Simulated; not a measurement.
# NaW: one candidate of a structure search

Aim: relax a trial structure of NaW and see where it ends.

Method: DFT PBE, scalar-relativistic, plane waves, PAW.

2 further runs of the same task are left out: 1 that didn't finish, 1 set aside as unsound or not needed.

### 1 The structure to begin with

The structure is cubic, space group Fm-3m (No. 225). The conventional cell has a = 5.035 Å, b = 5.035 Å, c = 5.035 Å, α = 90.00°, β = 90.00°, γ = 90.00°. Na (site symmetry m-3m) is surrounded by 6 W at 2.52 Å. W (site symmetry m-3m) has 6 Na at 2.52 Å as nearest neighbours.

Structure file:

```xyz
2
Lattice="0.0000 2.5175 2.5175 2.5175 0.0000 2.5175 2.5175 2.5175 0.0000" Properties=species:S:1:pos:R:3 pbc="T T T"
Na    0.0000    0.0000    0.0000
W     2.5175    2.5175    2.5175
```

Recipe of the guess: species swapped into a database cell of DyS (Fm-3m, No. 225), with Na on the Dy sites and W on the S sites. Its size is a rough estimate.

### 2 Probe: one point on a coarse mesh

Contents of input.yaml:

```yaml
crystal:
  lattice:
    - [0.0, 2.51746887, 2.51746887]
    - [2.51746887, 0.0, 2.51746887]
    - [2.51746887, 2.51746887, 0.0]
  atoms:
    - { symbol: Na, position: [0.0, 0.0, 0.0] }
    - { symbol: W, position: [0.5, 0.5, 0.5] }
basis:
  ecutwfc: 420
kpoints:
  mp_grid: { grid: [6, 6, 6] }
hamiltonian:
  xc: pbe
scf:
  occupations: { method: gaussian, width: 0.1 }
  lower_state_search: "off"
output:
  forces: true
  stress: true
  eigenvalues: true
```

Run with:

```sh
> dft run input.yaml --threads 1 --pin off --max-ram 2560MiB --backend cpu --events-out ev --progress --plain --runs-dir out
```

Output, shortened:

```text
[...]
SCF converged after 6 iterations
Free energy (F): -11864.380672 eV
[...]
E sigma→0 (E₀):  -11864.375601 eV
Entropy (-TS):   -0.010142 eV (-5.071 meV/atom)
Fermi energy:    13.794201 eV
[...]
--- Forces (eV/Å), atoms counted from 1 ---
  atom   1  Na    -0.00000000     0.00000000     0.00000000
  atom   2  W      0.00000000    -0.00000000     0.00000000
[...]
--- Stress (GPa, compression-positive) ---
       21.298166       0.000000      -0.000000
        0.000000      21.298166       0.000000
       -0.000000      -0.000000      21.298166
  P = ⅓ Tr σ = 21.2982 GPa (212.982 kbar)
--- Band table (eV; the first three rows and the last of 16) ---
  k-point 0: bands = ["-60.0086", "-37.5810", "-24.2288", "-24.2288", "-24.2288", "-9.5329", "-9.5329", "-9.5329", "7.3206", "13.0001", "13.0001", "13.0001", "13.9246", "13.9246", "23.5350", "27.0194"]
[...]
```

It took 0.59 s on 1 thread of Arm Neoverse V2, shared host; peak memory 0.26 GiB.

From the probe: pressure 21.3 GPa, largest force 0.00 eV/Å, gap on this mesh none (metal). A guess like this is first relaxed loosely on the coarse mesh.

### 3 Rough relaxation on the coarse mesh

input.yaml, as its differences from that of step 2:

```diff
@@ -21 +21,6 @@
   eigenvalues: true
+relax:
+  adjacent_minimum: "off"
+  f_tol: 0.04
+  max_steps: 70
+  cell: { stress_tol: 0.4 }
```

Run with:

```sh
> dft run input.yaml --threads 1 --pin off --max-ram 2560MiB --backend cpu --events-out ev --progress --plain --runs-dir out
```

Output:

```text
Warning: RAYON_NUM_THREADS=1 ignored (pool sized by the plan → 1); use --threads N
Engine: dft, aarch64-unknown-linux-gnu
Pseudopotentials: kind: paw
Pseudopotential: Na, paw, valence charge 9, recommended cutoff 420 eV (normal), Na.paw
Pseudopotential: W, paw, valence charge 14, recommended cutoff 420 eV (normal), W.paw
Functional definition: PBE
  parameter kappa = 0.804
  parameter beta = 0.06672455060314922
  exchange = pbe_x(kappa = kappa, mu = beta*pi^2/3)
  correlation = pbe_c(beta = beta)
Crystal: 2 atoms, lattice volume = 31.910 Å³
Basis set: ecut = 420 eV, 609 PW (Γ), exchange–correlation on 48×48×48 points (8 copies of the dense FFT grid, shifted against one another)
Bands: 16, of which v1, the nominal top of the filled ones, is band 12 counted from 1 (11 counted from 0)
Symmetry: 48 space group operations
Space group: Fm-3m (ITA 225), of the structure as read, at distance tolerance 3.2e-5 Å
k-points: 16 of 216
Non-local potential: Na, projectors of the file, l = 0: 3, l = 1: 2, l = 2: 1
Non-local potential: W, projectors of the file, l = 0: 3, l = 1: 2, l = 2: 2, l = 3: 1
PAW form: soft (Blöchl's): semilocal exchange-correlation on the pseudo side does not see the compensation charge
PAW one-centre angular grid: Na, 110 points (default); XC on 64 Gauss nodes
PAW one-centre angular grid: W, 590 points (default); XC on 64 Gauss nodes
Initial density: superposition of atomic densities (neutral atoms: chi_scale 0, normalization atom), corrected by the library's trained network
Initial wavefunctions: pseudopotential atomic-orbital guess
Functional: x = pbe(κ = 0.804, μ = 0.2195149727645171), c = pbe(β = 0.06672455060314922)
SCF iter   1: F=—  HF=-11864.404554 eV  |F-HF|=—  |Δ(HF+E_count)|=         —  Δρ=1.39e-2  dr2=8.09e-2  ethr=1.77e-3  ⟨swp⟩=5.0  Hψ=1238  notcnv=0
preconditioner: auto → none  [insulator: Δε(μ)=0.127 eV  Ē_g=15.320 eV  σ=0.100 eV  W_gap=0.63  n_scr=14 (ndim 8)  ℏωp=23.7 eV  f_vac=0.000  D(μ)=2.22/eV (n_scr^D=26)  ε∞_Penn≈3.4]
SCF iter   2: F=—  HF=-11864.382144 eV  |F-HF|=—  |Δ(HF+E_count)|=   2.24e-2  Δρ=4.76e-3  dr2=5.70e-3  ethr=3.52e-4  ⟨swp⟩=2.4  Hψ=537  notcnv=0  defer=4
SCF iter   3: F=—  HF=-11864.380665 eV  |F-HF|=—  |Δ(HF+E_count)|=   1.48e-3  Δρ=2.10e-3  dr2=7.60e-4  ethr=2.48e-5  ⟨swp⟩=2.3  Hψ=388  notcnv=0  defer=4
SCF iter   4: F=—  HF=-11864.380658 eV  |F-HF|=—  |Δ(HF+E_count)|=   7.79e-6  Δρ=3.86e-4  dr2=2.38e-5  ethr=3.31e-6  ⟨swp⟩=1.0  Hψ=252  notcnv=0  defer=4
SCF iter   5: F=—  HF=-11864.380671 eV  |F-HF|=—  |Δ(HF+E_count)|=   1.36e-5  Δρ=5.36e-5  dr2=3.03e-7  ethr=1.03e-7  ⟨swp⟩=2.1  Hψ=360  notcnv=0  defer=4
SCF iter   6: F=-11864.380672 eV  HF=-11864.380672 eV  |F-HF|=3.65e-9  |Δ(HF+E_count)|=   3.44e-7  Δρ=6.50e-6  dr2=8.52e-9  ethr=4.35e-10  ⟨swp⟩=6.0  Hψ=1118  notcnv=0
SCF 1 converged in 6 iterations: F = -11864.380672 eV  dr2 = 8.52e-9
relax step   1: F+E_penalty+E_count = -11864.38067151 eV  Δ(F+E_penalty+E_count) = +0.000e0 eV  max|allowed force component| = 1.441e-29 eV/Å  Δτ_max = 0.0000 Å  P = +21.298 GPa  Ω = 31.910 Å³  (6 SCF iters, dr2 threshold 1.00e-7 eV, accepted)
Crystal: 2 atoms, lattice volume = 36.808 Å³
Basis set: ecut = 420 eV, 725 PW (Γ), exchange–correlation on 48×48×48 points (8 copies of the dense FFT grid, shifted against one another)
Initial density: handed on by an earlier stage of this run
Initial wavefunctions: those handed on with the density
iter 1 solved again at ethr=4.01e-5 eV; its pass at ethr=3.10e-3 eV (dr2=9.23e-3 eV) is discarded
SCF iter   1: F=—  HF=-11864.760815 eV  |F-HF|=—  |Δ(HF+E_count)|=         —  Δρ=5.58e-3  dr2=9.60e-3  ethr=4.01e-5  ⟨swp⟩=1.0  Hψ=1508  notcnv=0
preconditioner: auto → Kerker (q_TF=auto, 2.523 Å⁻¹)  [metal: Δε(μ)=0.054 eV  Ē_g=4.644 eV  σ=0.100 eV  W_gap=0.29  n_scr=14 (ndim 8)  ℏωp=16.2 eV  f_vac=0.000  D(μ)=2.67/eV (n_scr^D=26)]
SCF iter   2: F=—  HF=-11864.759706 eV  |F-HF|=—  |Δ(HF+E_count)|=   1.11e-3  Δρ=3.44e-3  dr2=4.19e-3  ethr=4.01e-5  ⟨swp⟩=1.0  Hψ=256  notcnv=0
SCF iter   3: F=—  HF=-11864.759204 eV  |F-HF|=—  |Δ(HF+E_count)|=   5.02e-4  Δρ=8.73e-4  dr2=3.57e-4  ethr=1.82e-5  ⟨swp⟩=1.0  Hψ=256  notcnv=0
SCF iter   4: F=—  HF=-11864.759114 eV  |F-HF|=—  |Δ(HF+E_count)|=   8.97e-5  Δρ=3.02e-4  dr2=3.33e-5  ethr=1.55e-6  ⟨swp⟩=1.0  Hψ=256  notcnv=0
SCF iter   5: F=—  HF=-11864.759112 eV  |F-HF|=—  |Δ(HF+E_count)|=   2.24e-6  Δρ=7.60e-5  dr2=9.14e-7  ethr=1.45e-7  ⟨swp⟩=2.1  Hψ=350  notcnv=0
SCF iter   6: F=-11864.759112 eV  HF=-11864.759112 eV  |F-HF|=2.80e-8  |Δ(HF+E_count)|=   1.94e-7  Δρ=1.38e-5  dr2=3.27e-8  ethr=8.70e-10  ⟨swp⟩=5.2  Hψ=1071  notcnv=0
SCF 2 converged in 6 iterations: F = -11864.759112 eV  dr2 = 3.27e-8
relax step   2: F+E_penalty+E_count = -11864.75911246 eV  Δ(F+E_penalty+E_count) = -3.784e-1 eV  max|allowed force component| = 1.394e-29 eV/Å  Δτ_max = 0.0000 Å  P = +5.398 GPa  Ω = 36.808 Å³  energy of the carried Pulay correction = -9.546e-4 eV  (6 SCF iters, dr2 threshold 2.00e-7 eV, accepted)
Crystal: 2 atoms, lattice volume = 38.828 Å³
Basis set: ecut = 420 eV, 749 PW (Γ), exchange–correlation on 48×48×48 points (8 copies of the dense FFT grid, shifted against one another)
iter 1 solved again at ethr=6.47e-6 eV; its pass at ethr=3.10e-3 eV (dr2=1.49e-3 eV) is discarded
SCF iter   1: F=—  HF=-11864.801240 eV  |F-HF|=—  |Δ(HF+E_count)|=         —  Δρ=2.07e-3  dr2=1.60e-3  ethr=6.47e-6  ⟨swp⟩=1.4  Hψ=1455  notcnv=0
preconditioner: auto → Kerker (q_TF=auto, 2.500 Å⁻¹)  [metal: Δε(μ)=0.027 eV  Ē_g=4.393 eV  σ=0.100 eV  W_gap=0.15  n_scr=14 (ndim 8)  ℏωp=15.8 eV  f_vac=0.000  D(μ)=2.84/eV (n_scr^D=26)]
SCF iter   2: F=—  HF=-11864.800917 eV  |F-HF|=—  |Δ(HF+E_count)|=   3.23e-4  Δρ=1.15e-3  dr2=4.96e-4  ethr=6.47e-6  ⟨swp⟩=1.6  Hψ=326  notcnv=0
SCF iter   3: F=—  HF=-11864.800862 eV  |F-HF|=—  |Δ(HF+E_count)|=   5.50e-5  Δρ=3.21e-4  dr2=4.66e-5  ethr=2.16e-6  ⟨swp⟩=2.0  Hψ=292  notcnv=0
SCF iter   4: F=—  HF=-11864.800839 eV  |F-HF|=—  |Δ(HF+E_count)|=   2.29e-5  Δρ=1.01e-4  dr2=5.22e-6  ethr=2.03e-7  ⟨swp⟩=1.1  Hψ=276  notcnv=0
SCF iter   5: F=—  HF=-11864.800838 eV  |F-HF|=—  |Δ(HF+E_count)|=   1.68e-6  Δρ=3.60e-5  dr2=3.82e-7  ethr=2.27e-8  ⟨swp⟩=2.2  Hψ=341  notcnv=0
SCF iter   6: F=-11864.800838 eV  HF=-11864.800838 eV  |F-HF|=3.63e-9  |Δ(HF+E_count)|=   1.07e-7  Δρ=7.54e-6  dr2=1.95e-8  ethr=8.70e-10  ⟨swp⟩=4.0  Hψ=751  notcnv=0
SCF 3 converged in 6 iterations: F = -11864.800838 eV  dr2 = 1.95e-8
relax step   3: F+E_penalty+E_count = -11864.80083766 eV  Δ(F+E_penalty+E_count) = -4.173e-2 eV  max|allowed force component| = 1.194e-28 eV/Å  Δτ_max = 0.0000 Å  P = +1.461 GPa  Ω = 38.828 Å³  energy of the carried Pulay correction = -1.310e-3 eV  (6 SCF iters, dr2 threshold 2.00e-7 eV, accepted)
Crystal: 2 atoms, lattice volume = 39.634 Å³
iter 1 solved again at ethr=9.83e-7 eV; its pass at ethr=3.10e-3 eV (dr2=2.26e-4 eV) is discarded
SCF iter   1: F=—  HF=-11864.804830 eV  |F-HF|=—  |Δ(HF+E_count)|=         —  Δρ=8.04e-4  dr2=2.68e-4  ethr=9.83e-7  ⟨swp⟩=1.5  Hψ=1451  notcnv=0
preconditioner: auto → Kerker (q_TF=auto, 2.492 Å⁻¹)  [metal: Δε(μ)=0.117 eV  Ē_g=4.317 eV  σ=0.100 eV  W_gap=0.45  n_scr=14 (ndim 8)  ℏωp=15.6 eV  f_vac=0.000  D(μ)=2.93/eV (n_scr^D=26)]
SCF iter   2: F=—  HF=-11864.804769 eV  |F-HF|=—  |Δ(HF+E_count)|=   6.09e-5  Δρ=4.27e-4  dr2=7.24e-5  ethr=9.83e-7  ⟨swp⟩=2.2  Hψ=341  notcnv=0
SCF iter   3: F=—  HF=-11864.804742 eV  |F-HF|=—  |Δ(HF+E_count)|=   2.71e-5  Δρ=1.25e-4  dr2=6.73e-6  ethr=3.15e-7  ⟨swp⟩=2.0  Hψ=293  notcnv=0
SCF iter   4: F=—  HF=-11864.804742 eV  |F-HF|=—  |Δ(HF+E_count)|=   2.26e-8  Δρ=3.75e-5  dr2=7.14e-7  ethr=2.93e-8  ⟨swp⟩=1.4  Hψ=312  notcnv=0
SCF iter   5: F=-11864.804741 eV  HF=-11864.804741 eV  |F-HF|=2.81e-8  |Δ(HF+E_count)|=   1.91e-7  Δρ=1.32e-5  dr2=6.46e-8  ethr=8.70e-10  ⟨swp⟩=4.8  Hψ=983  notcnv=0
SCF 4 converged in 5 iterations: F = -11864.804741 eV  dr2 = 6.46e-8
relax step   4: F+E_penalty+E_count = -11864.80474136 eV  Δ(F+E_penalty+E_count) = -3.904e-3 eV  max|allowed force component| = 1.969e-29 eV/Å  Δτ_max = 0.0000 Å  P = +0.168 GPa  Ω = 39.634 Å³  energy of the carried Pulay correction = -1.447e-3 eV  (5 SCF iters, dr2 threshold 2.00e-7 eV, accepted)
Basis set: ecut = 420 eV, 749 PW (Γ), exchange–correlation on 54×54×54 points (8 copies of the dense FFT grid, shifted against one another)
Initial wavefunctions: pseudopotential atomic-orbital guess (no wavefunctions were taken with the density)
iter 1 solved again at ethr=2.83e-8 eV; its pass at ethr=3.10e-3 eV (dr2=6.51e-6 eV) is discarded
SCF iter   1: F=—  HF=-11864.805666 eV  |F-HF|=—  |Δ(HF+E_count)|=         —  Δρ=6.41e-4  dr2=5.31e-6  ethr=2.83e-8  ⟨swp⟩=3.2  Hψ=1840  notcnv=0
preconditioner: auto → Kerker (q_TF=auto, 2.492 Å⁻¹)  [metal: Δε(μ)=0.018 eV  Ē_g=4.302 eV  σ=0.100 eV  W_gap=0.10  n_scr=14 (ndim 8)  ℏωp=15.6 eV  f_vac=0.000  D(μ)=2.92/eV (n_scr^D=26)]
SCF iter   2: F=—  HF=-11864.806118 eV  |F-HF|=—  |Δ(HF+E_count)|=   4.52e-4  Δρ=3.25e-4  dr2=1.36e-6  ethr=2.31e-8  ⟨swp⟩=2.3  Hψ=348  notcnv=0
SCF iter   3: F=—  HF=-11864.806267 eV  |F-HF|=—  |Δ(HF+E_count)|=   1.49e-4  Δρ=1.58e-5  dr2=1.78e-8  ethr=5.91e-9  ⟨swp⟩=2.0  Hψ=362  notcnv=0
SCF iter   4: F=—  HF=-11864.806267 eV  |F-HF|=—  |Δ(HF+E_count)|=   2.55e-7  Δρ=3.17e-6  dr2=2.54e-9  ethr=5.57e-12  ⟨swp⟩=5.7  Hψ=1071  notcnv=0
SCF iter   5: F=-11864.806267 eV  HF=-11864.806267 eV  |F-HF|=2.51e-10  |Δ(HF+E_count)|=   4.30e-9  Δρ=7.97e-7  dr2=4.21e-10  ethr=5.57e-12  ⟨swp⟩=4.0  Hψ=733  notcnv=0
SCF 5 converged in 5 iterations: F = -11864.806267 eV  dr2 = 4.21e-10
relax step   5: F+E_penalty+E_count = -11864.80626710 eV  Δ(F+E_penalty+E_count) = -1.526e-3 eV  max|allowed force component| = 1.318e-29 eV/Å  Δτ_max = 0.0000 Å  P = +0.219 GPa  Ω = 39.634 Å³  stress off target by 2.19e-1 GPa  SCF on the basis re-selected at this cell (its energy is not comparable with the rows above)  (5 SCF iters)
basis re-selected at this cell: Δ(F+E_penalty+E_count) = -1.526e-3 eV, ΔP = +0.052 GPa vs the last step (what re-selecting the basis moved, of the pressure what is left beyond the Pulay correction that the steps carried, after the strain that the cell walked since its last selection, with what the two solves' SCF thresholds leave and, on support functions, any second-order correction that the steps lacked; it is no measure of the basis error at this ecutwfc). The dense FFT grid was sized anew with the basis: this SCF ran on 27×27×27 points, the steps before it on 24×24×24, so part of this shift can come from that change (see relax.cell in the input reference). This SCF's stress stands 2.19e-1 GPa from its target on what of the cell is left free (relax.cell.stress_tol is 4.00e-1 GPa) and its largest allowed force component is 1.32e-29 eV/Å (relax.f_tol is 4.00e-2 eV/Å): within both
SCF converged after 5 iterations
Free energy (F): -11864.806267 eV
Harris-Foulkes:  -11864.806267 eV  (|F-HF|=2.51e-10)
Internal energy: -11864.791650 eV  (E = F + TS)
E sigma→0 (E₀):  -11864.798958 eV
Entropy (-TS):   -0.014617 eV (-7.309 meV/atom)
Fermi energy:    10.401501 eV
--- Per-component energies (eV) ---
  E_band       = -387.255454
  E_kinetic    = 565.654914
  E_local      = -2112.665789  (includes V_loc(G=0)·N_el)
  E_nonlocal   = 121.338838
  E_hartree    = 742.828120
  E_xc         = -301.026612
  E_vxc        = -282.472440  (∫ρ·V_xc dr)
  E_paw        = -8826.140013  (= ΣΔE_a)
  E_vpaw       = -164.766847  (= ΣTr[D̂ρ^β])
  E_aug_tail   = -0.000100  (compensation charges beyond the density's cutoff)
  E_ewald      = -2054.781007
  E_smearing   = -0.014617  (= −TS)
  E_closure    = -0.000000  (closes the sum)
  Σ components = -11864.806267   (vs F -11864.806267, Δ=0.00e0)
--- Forces (eV/Å), atoms counted from 1 ---
  atom   1  Na     0.00000000    -0.00000000    -0.00000000
  atom   2  W      0.00000000    -0.00000000    -0.00000000
  max |Σ_I F_I| component: 2.83e-29 eV/Å
--- Stress (GPa, compression-positive) ---
        0.219460      -0.000000      -0.000000
       -0.000000       0.219460      -0.000000
       -0.000000      -0.000000       0.219460
  P = ⅓ Tr σ = 0.2195 GPa (2.195 kbar)
--- Band table (eV; the first three rows and the last of 16) ---
  k-point 0: bands = ["-63.6206", "-40.5461", "-27.8147", "-27.8147", "-27.8147", "-12.4988", "-12.4988", "-12.4988", "4.6770", "9.8881", "9.8881", "9.8881", "10.5192", "10.5192", "19.8046", "21.5167"]
  k-point 1: bands = ["-63.6203", "-40.5461", "-27.8243", "-27.8162", "-27.8162", "-12.5128", "-12.5041", "-12.5041", "5.2047", "9.6831", "10.0442", "10.0442", "10.5777", "10.5777", "18.8607", "20.6049"]
  k-point 2: bands = ["-63.6197", "-40.5460", "-27.8434", "-27.8192", "-27.8192", "-12.5403", "-12.5148", "-12.5148", "6.5298", "9.5270", "10.0278", "10.0278", "11.1626", "11.1626", "14.9286", "19.7697"]
  k-point 15: bands = ["-63.6189", "-40.5447", "-27.8522", "-27.8394", "-27.8305", "-12.5238", "-12.5237", "-12.5147", "8.7884", "8.8484", "9.7737", "10.6462", "11.9040", "11.9675", "13.3057", "15.0704"]
--- Relaxed structure (4 steps of the walk, 4 accepted, 1 SCFs on fresh bases) ---
  F+E_penalty+E_count = -11864.80626710 eV   max|allowed force component| = 1.318e-29 eV/Å   (the final SCF, on the basis selected at the relaxed cell)
  cell:  # Å, volume = 39.6345 Å³
    - [7.477570415135903e-33, 2.7061245034235046, 2.7061245034235046]
    - [2.7061245034235046, 6.687675793175462e-33, 2.7061245034235046]
    - [2.7061245034235046, 2.7061245034235046, 8.483906391632782e-33]
  atoms:
    - { symbol: Na, position: [1.1555085036299185e-35, -5.976768122366523e-36, -5.17986570609457e-36] }
    - { symbol: W, position: [0.5, 0.5, 0.5] }
```

Run time: 2.9 s. Hardware: 1 thread of Arm Neoverse V2, shared host; peak memory 0.28 GiB.

The steps of the relaxation:

| step | energy from step 1 (eV/cell) | largest force component (eV/Å) | pressure (GPa) | volume (Å³) |
| --- | --- | --- | --- | --- |
| 1 | 0.0000 | 0.0000 | 21.30 | 31.91 |
| 2 | -0.3784 | 0.0000 | 5.40 | 36.81 |
| 3 | -0.4202 | 0.0000 | 1.46 | 38.83 |
| 4 | -0.4241 | 0.0000 | 0.17 | 39.63 |
| 5 | -0.4256 | 0.0000 | 0.22 | 39.63 |

Step 1 is the start. Step 5 repeats the geometry before it on a plane-wave basis chosen anew for that cell, so its energy need not be comparable with the rows above.

Lengths and angles in the start's conventional setting:

|  | before | after | change |
| --- | --- | --- | --- |
| a (Å) | 5.035 | 5.412 | +7.5 % |
| b (Å) | 5.035 | 5.412 | +7.5 % |
| c (Å) | 5.035 | 5.412 | +7.5 % |
| volume (Å³/atom) | 15.95 | 19.82 | +24.2 % |
| shortest distance (Å) | 2.517 | 2.706 | +7.5 % |
| space group (0.01 Å) | Fm-3m | Fm-3m | same |

Forces and stress were held to the start's 48 operations: a distortion of lower symmetry was not tested.

(Continued in part 2 of 2.)
